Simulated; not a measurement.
# NaAl3: trial inputs, part 2 of 2

The task: vary one input for NaAl3 at random, run each variation, and where one fails, undo its changes one group at a time.

DFT PBE, scalar-relativistic, plane waves, PAW for the reference; the trials change it, as their inputs show. Earlier steps stand in the parts before.

These settings were drawn at random to show what each does; none of the numbers is a converged property of the crystal.

The input of step 2, to which the differences refer:

```yaml
crystal:
  lattice:
    - [-2.187721, 2.187721, 3.980206]
    - [2.187721, -2.187721, 3.980206]
    - [2.187721, 2.187721, -3.980206]
  atoms:
    - { symbol: Na, position: [0.0, 0.0, 0.0] }
    - { symbol: Al, position: [0.75, 0.25, 0.5] }
    - { symbol: Al, position: [0.25, 0.75, 0.5] }
    - { symbol: Al, position: [0.5, 0.5, 0.0] }
basis:
  ecutwfc: 420
kpoints:
  mp_grid: { grid: [6, 6, 6] }
hamiltonian:
  xc: pbe
scf:
  occupations: { method: gaussian, width: 0.1 }
output:
  forces: true
  stress: true
  eigenvalues: true
```

### 6 Trial 4

Edit input.yaml of step 2 so:

```diff
@@ -15,5 +15,8 @@
 hamiltonian:
-  xc: pbe
+  xc: scan
 scf:
   occupations: { method: gaussian, width: 0.1 }
+  lower_state_search: "off"
+  mixing: { beta: 0.067, ndim: 12, preconditioner: kerker }
+  max_iter: 90
 output:
```

On the command line:

```
$ dft run input.yaml --threads 1 --pin off --max-ram 1331MiB --backend cpu --events-out ev --progress --plain --runs-dir out
```

Log:

```text
Error: YAML parse error: error: line 16 column 7: hamiltonian.xc: unknown variant `scan`, expected one of `lda`, `lda-pw`, `pw92`, `pbe`, `pbesol`, `rpbe`, `revpbe`, `blyp`, `pbe0`, `revpbe0`, `b3lyp`, `b3lyp5`, `hse06`, `wpbeh`, `hiss`, `lc_wpbe`, `cam_b3lyp`, `hf`, `r2scan`, `r2scanh`, `r2scan0`, `r2scan50`
  --> <input>:16:7
   |
14 |   mp_grid: { grid: [6, 6, 6] }
15 | hamiltonian:
16 |   xc: scan
   |       ^ hamiltonian.xc: unknown variant `scan`, expected one of `lda`, `lda-pw`, `pw92`, `pbe`, `pbesol`, `rpbe`, `revpbe`, `blyp`, `pbe0`, `revpbe0`, `b3lyp`, `b3lyp5`, `hse06`, `wpbeh`, `hiss`, `lc_wpbe`, `cam_b3lyp`, `hf`, `r2scan`, `r2scanh`, `r2scan0`, `r2scan50`
17 | scf:
18 |   occupations: { method: gaussian, width: 0.1 }
   |
```

Run time: 0.02 s. Hardware: 1 thread, shared host; peak memory 0.05 GiB.

The program refuses the input.

### 7 Trial 4, with the functional set back

Edit input.yaml of step 6 so:

```diff
@@ -15,3 +15,3 @@
 hamiltonian:
-  xc: scan
+  xc: pbe
 scf:
```

On the command line:

```
$ dft run input.yaml --threads 1 --pin off --max-ram 1331MiB --backend cpu --events-out ev --progress --plain --runs-dir out
```

Log, shortened:

```text
Warning: RAYON_NUM_THREADS=1 ignored (pool sized by the plan → 1); use --threads N
[...]
Pseudopotentials: kind: paw
Pseudopotential: Na, paw, valence charge 9, recommended cutoff 420 eV (normal), Na.paw
Pseudopotential: Al, paw, valence charge 3, recommended cutoff 420 eV (normal), Al.paw
Functional definition: PBE
[...]
Crystal: 4 atoms, lattice volume = 76.199 Å³
Basis set: ecut = 420 eV, 1509 PW (Γ), exchange–correlation on 72×72×72 points (8 copies of the dense FFT grid, shifted against one another)
Bands: 13, of which v1, the nominal top of the filled ones, is band 9 counted from 1 (8 counted from 0)
Symmetry: 16 space group operations
Space group: I4/mmm (ITA 139), of the structure as read, at distance tolerance 4.2e-5 Å
k-points: 30 of 216
[...]
SCF iter   1: F=—  HF=-3098.168913 eV  |F-HF|=—  |Δ(HF+E_count)|=         —  Δρ=1.33e-3  dr2=2.60e-3  ethr=1.77e-3  ⟨swp⟩=6.0  Hψ=2457  notcnv=0
[...]
SCF iter   7: F=-3098.167981 eV  HF=-3098.167981 eV  |F-HF|=6.63e-10  |Δ(HF+E_count)|=   1.05e-7  Δρ=4.09e-6  dr2=8.40e-9  ethr=5.56e-10  ⟨swp⟩=5.3  Hψ=1805  notcnv=0
[...]
SCF converged after 7 iterations
Free energy (F): -3098.167981 eV
[...]
E sigma→0 (E₀):  -3098.161858 eV
Entropy (-TS):   -0.012246 eV (-3.061 meV/atom)
Fermi energy:    6.080757 eV
[...]
--- Forces (eV/Å), atoms counted from 1 ---
  atom   1  Na     0.00000000     0.00000000     0.00000000
  atom   2  Al     0.00000000     0.00000000    -0.00000000
  atom   3  Al    -0.00000000    -0.00000000     0.00000000
  atom   4  Al    -0.00000000     0.00000000     0.00000000
[...]
--- Stress (GPa, compression-positive) ---
       -0.522483       0.000000       0.000000
        0.000000      -0.522483       0.000000
        0.000000      -0.000000       0.732529
  P = ⅓ Tr σ = -0.1041 GPa (-1.041 kbar)
--- Band table (eV; the first three rows and the last of 30) ---
  k-point 0: bands = ["-45.9385", "-17.8978", "-17.8776", "-17.8776", "-3.0448", "5.1036", "5.6766", "5.6766", "6.2133", "6.2857", "6.7328", "6.9115", "6.9115"]
[...]
```

It took 4.1 s on 1 thread of an x86-64 CPU, shared host; peak memory 0.35 GiB.

The run converges in 7 SCF iterations on 30 irreducible k-points: the reference's energy to 0.01 meV per atom, pressure -0.10 GPa, no gap on the mesh.

### 8 Trial 5

input.yaml reads:

```yaml
crystal:
  lattice:
    - [-2.0980449923, 2.0980449923, 3.8170549474]
    - [2.0980449923, -2.0980449923, 3.8170549474]
    - [2.0980449923, 2.0980449923, -3.8170549474]
  atoms:
    - { symbol: Na, position: [0.0, 0.0, 0.0] }
    - { symbol: Al, position: [0.75, 0.25, 0.5] }
    - { symbol: Al, position: [0.25, 0.75, 0.5] }
    - { symbol: Al, position: [0.5, 0.5, 0.0] }
basis:
  ecutwfc: 290
  ecutrho_ratio: 12
kpoints:
  mp_grid: { grid: [6, 6, 6] }
hamiltonian:
  xc: pbesol
scf:
  occupations: { method: gaussian, width: 0.1 }
  n_extra_bands: 20
  max_iter: 30
  convergence: { dr2_threshold: "1e-7 eV" }
output:
  forces: true
  stress: true
  eigenvalues: true
```

On the command line:

```
$ dft run input.yaml --threads 1 --pin off --max-ram 1331MiB --backend cpu --events-out ev --progress --plain --runs-dir out
```

Log, shortened:

```text
Warning: basis.ecutwfc = 290 eV is below the records' recommended 420 eV, and the density's cutoff is lower with it unless basis.ecutrho_ratio is high enough to keep the records' density cutoff: compare with a run at a higher cutoff
Warning: output.stress: scf.convergence.dr2_threshold = 1e-7 eV (the SCF's general default) is looser than the 4e-10 eV advised for a printed stress (1e-10 eV for each atom of the cell: 4). What an SCF threshold leaves in a stress goes as its square root, and in the free energy as the [...]
Warning: RAYON_NUM_THREADS=1 ignored (pool sized by the plan → 1); use --threads N
scf.n_extra_bands = 20 over 9 filled bands (N_el = 18.0): the run solves 29 bands
[...]
Pseudopotentials: kind: paw
Pseudopotential: Na, paw, valence charge 9, recommended cutoff 420 eV (normal), Na.paw
Pseudopotential: Al, paw, valence charge 3, recommended cutoff 420 eV (normal), Al.paw
Functional definition: PBEsol
[...]
Crystal: 4 atoms, lattice volume = 67.208 Å³
Basis set: ecut = 290 eV, 755 PW (Γ), exchange–correlation on 96×96×96 points (8 copies of the dense FFT grid, shifted against one another)
Bands: 29, of which v1, the nominal top of the filled ones, is band 9 counted from 1 (8 counted from 0)
Symmetry: 16 space group operations
Space group: I4/mmm (ITA 139), of the structure as read, at distance tolerance 4.1e-5 Å
k-points: 30 of 216
[...]
SCF iter   1: F=—  HF=-3048.404595 eV  |F-HF|=—  |Δ(HF+E_count)|=         —  Δρ=4.99e-3  dr2=1.45e-2  ethr=1.77e-3  ⟨swp⟩=5.0  Hψ=4297  notcnv=0  defer=127
[...]
SCF iter   6: F=-3048.398117 eV  HF=-3048.398117 eV  |F-HF|=9.40e-9  |Δ(HF+E_count)|=   6.42e-7  Δρ=6.92e-6  dr2=1.73e-8  ethr=5.56e-10  ⟨swp⟩=8.5  Hψ=5190  notcnv=0
[...]
SCF converged after 6 iterations
Free energy (F): -3048.398117 eV
[...]
E sigma→0 (E₀):  -3048.391654 eV
Entropy (-TS):   -0.012927 eV (-3.232 meV/atom)
Fermi energy:    7.221732 eV
[...]
--- Forces (eV/Å), atoms counted from 1 ---
  atom   1  Na     0.00000000     0.00000000     0.00000000
  atom   2  Al    -0.00000000    -0.00000000     0.00000000
  atom   3  Al     0.00000000    -0.00000000     0.00000000
  atom   4  Al     0.00000000     0.00000000    -0.00000000
[...]
--- Stress (GPa, compression-positive) ---
        6.347428       0.000000       0.000000
        0.000000       6.347428      -0.000000
        0.000000       0.000000       7.747685
  P = ⅓ Tr σ = 6.8142 GPa (68.142 kbar)
--- Band table (eV; the first three rows and the last of 30) ---
[...]
```

Wall time 4 s (1 thread of an x86-64 CPU, shared host); peak memory 0.39 GiB.

The run converges in 6 SCF iterations on 30 irreducible k-points: pressure 6.81 GPa, no gap on the mesh. It warns that the cutoff lies under the recommended one; that the typed SCF threshold is loose for the stress.

### 9 Trial 6

input.yaml reads:

```yaml
crystal:
  lattice:
    - [-2.187721, 2.187721, 3.980206]
    - [2.187721, -2.187721, 3.980206]
    - [0.0, 0.0, 7.960412]
  atoms:
    - { symbol: Na, position: [0.0, 0.0, 0.0] }
    - { symbol: Al, position: [0.75, 0.25, 0.5] }
    - { symbol: Al, position: [0.25, 0.75, 0.5], spin: 1.0 }
    - { symbol: Al, position: [0.5, 0.5, 0.0] }
basis:
  ecutwfc: 500
kpoints:
  mp_grid: { grid: [2, 2, 2] }
hamiltonian:
  xc: r2scan
  dispersion: none
scf:
  occupations: { method: gaussian, width: 0.1 }
  lower_state_search: "off"
  n_extra_bands: 5
  mixing: { algorithm: diis }
  max_iter: 91
output:
  forces: true
  stress: true
  eigenvalues: false
  populations: true
magnetization:
  spin_polarized: true
  magnetic_field: [0, 0, 10]
```

On the command line:

```
$ dft run input.yaml --threads 1 --pin off --max-ram 1331MiB --backend cpu --events-out ev --progress --plain --runs-dir out
```

Log:

```text
Error: YAML parse error: error: line 22 column 24: unknown variant `diis`, expected one of auto, anderson, broyden, msr1
  --> <input>:22:24
   |
20 |   lower_state_search: "off"
21 |   n_extra_bands: 5
22 |   mixing: { algorithm: diis }
   |                        ^ unknown variant `diis`, expected one of auto, anderson, broyden, msr1
23 |   max_iter: 91
24 | output:
   |
```

It took 0.03 s on 1 thread, shared host; peak memory 0.05 GiB.

The program refuses the input.

### 10 Trial 6, with the mixing set back

Edit input.yaml of step 9 so:

```diff
@@ -21,3 +21,2 @@
   n_extra_bands: 5
-  mixing: { algorithm: diis }
   max_iter: 91
```

On the command line:

```
$ dft run input.yaml --threads 1 --pin off --max-ram 1331MiB --backend cpu --events-out ev --progress --plain --runs-dir out
```

Log:

```text
Error: inconsistent input (magnetization.magnetic_field, magnetization.spin_polarized): is a list, and a spin_polarized run has one axis for its moments and the field — type the one component along it in T, or set noncollinear: true in place of spin_polarized: true
```

Wall time 0.02 s (1 thread, shared host); peak memory 0.05 GiB.

The program refuses the input.

### 11 Trial 6, with the spin settings set back

input.yaml reads:

```yaml
crystal:
  lattice:
    - [-2.187721, 2.187721, 3.980206]
    - [2.187721, -2.187721, 3.980206]
    - [0.0, 0.0, 7.960412]
  atoms:
    - { symbol: Na, position: [0.0, 0.0, 0.0] }
    - { symbol: Al, position: [0.75, 0.25, 0.5] }
    - { symbol: Al, position: [0.25, 0.75, 0.5] }
    - { symbol: Al, position: [0.5, 0.5, 0.0] }
basis:
  ecutwfc: 500
kpoints:
  mp_grid: { grid: [2, 2, 2] }
hamiltonian:
  xc: r2scan
  dispersion: none
scf:
  occupations: { method: gaussian, width: 0.1 }
  n_extra_bands: 5
  max_iter: 91
output:
  forces: true
  stress: true
  eigenvalues: false
```

On the command line:

```
$ dft run input.yaml --threads 1 --pin off --max-ram 1331MiB --backend cpu --events-out ev --progress --plain --runs-dir out
```

Log:

```text
Error: invalid value for `crystal.lattice`: the lattice is degenerate (Ω = 0 Å³): its volume is under 1e-10 Å³
```

Run time: 0.03 s. Hardware: 1 thread, shared host; peak memory 0.05 GiB.

The program refuses the input.

### 12 Trial 6, with the structure set back

Edit input.yaml of step 11 so:

```diff
@@ -4,3 +4,3 @@
     - [2.187721, -2.187721, 3.980206]
-    - [0.0, 0.0, 7.960412]
+    - [2.187721, 2.187721, -3.980206]
   atoms:
```

On the command line:

```
$ dft run input.yaml --threads 1 --pin off --max-ram 1331MiB --backend cpu --events-out ev --progress --plain --runs-dir out
```

Log, shortened:

```text
[...]
SCF converged after 6 iterations
Free energy (F): -3108.431027 eV
[...]
E sigma→0 (E₀):  -3108.419790 eV
Entropy (-TS):   -0.022472 eV (-5.618 meV/atom)
Fermi energy:    5.840848 eV
[...]
--- Forces (eV/Å), atoms counted from 1 ---
  atom   1  Na    -0.00000000    -0.00000000     0.00000000
  atom   2  Al    -0.00000000    -0.00000000    -0.00000000
  atom   3  Al     0.00000000    -0.00000000     0.00000000
  atom   4  Al    -0.00000000     0.00000000     0.00000000
[...]
--- Stress (GPa, compression-positive) ---
       -5.292023       0.000000       0.000000
        0.000000      -5.292023       0.000000
        0.000000      -0.000000       6.239266
  P = ⅓ Tr σ = -1.4483 GPa (-14.483 kbar)
settings of this run that can trade accuracy for cost: output.eigenvalues: false. Do not mix this run's numbers with those of runs without the same settings; the input reference describes each key
```

Run time: 5.2 s. Hardware: 1 thread of an x86-64 CPU, shared host; peak memory 0.57 GiB.

The run converges in 6 SCF iterations on 4 irreducible k-points: pressure -1.45 GPa.

### 13 Results

This closing draws on all 2 parts.

| trial | keys drawn | first outcome | set back | last run, energy against the reference (per atom) | its CPU time |
| --- | --- | --- | --- | --- | --- |
| 1 | the structure, the dispersion correction, the k-points, the occupations, the density cutoff, the spin settings | converged | none | n/a | 7.1 s |
| 2 | the band count, the structure, the dispersion correction, the wavefunction cutoff, the k-points, the mixing, the occupations | converged | none | n/a | 1.7 s |
| 3 | the k-points, the search for lower states | converged | none | -33.8 meV | 1.6 s |
| 4 | the mixing, the search for lower states, the functional | refused | the functional | 0.00 meV | 4 s |
| 5 | the band count, the structure, the wavefunction cutoff, the SCF limits, the density cutoff, the functional | converged | none | n/a | 4 s |
| 6 | the band count, the structure, the dispersion correction, the k-points, the mixing, the outputs asked, the spin settings, the functional | refused | the mixing, the spin settings, the structure | n/a | 5.2 s |

Of the 6 drawn inputs in this table 4 converged at once. Energies (at zero smearing) are compared only where functional, U, dispersion, potentials, charge, fields and number of atoms are the reference's. These settings were drawn at random to show what each does; none of the numbers is a converged property of the crystal.
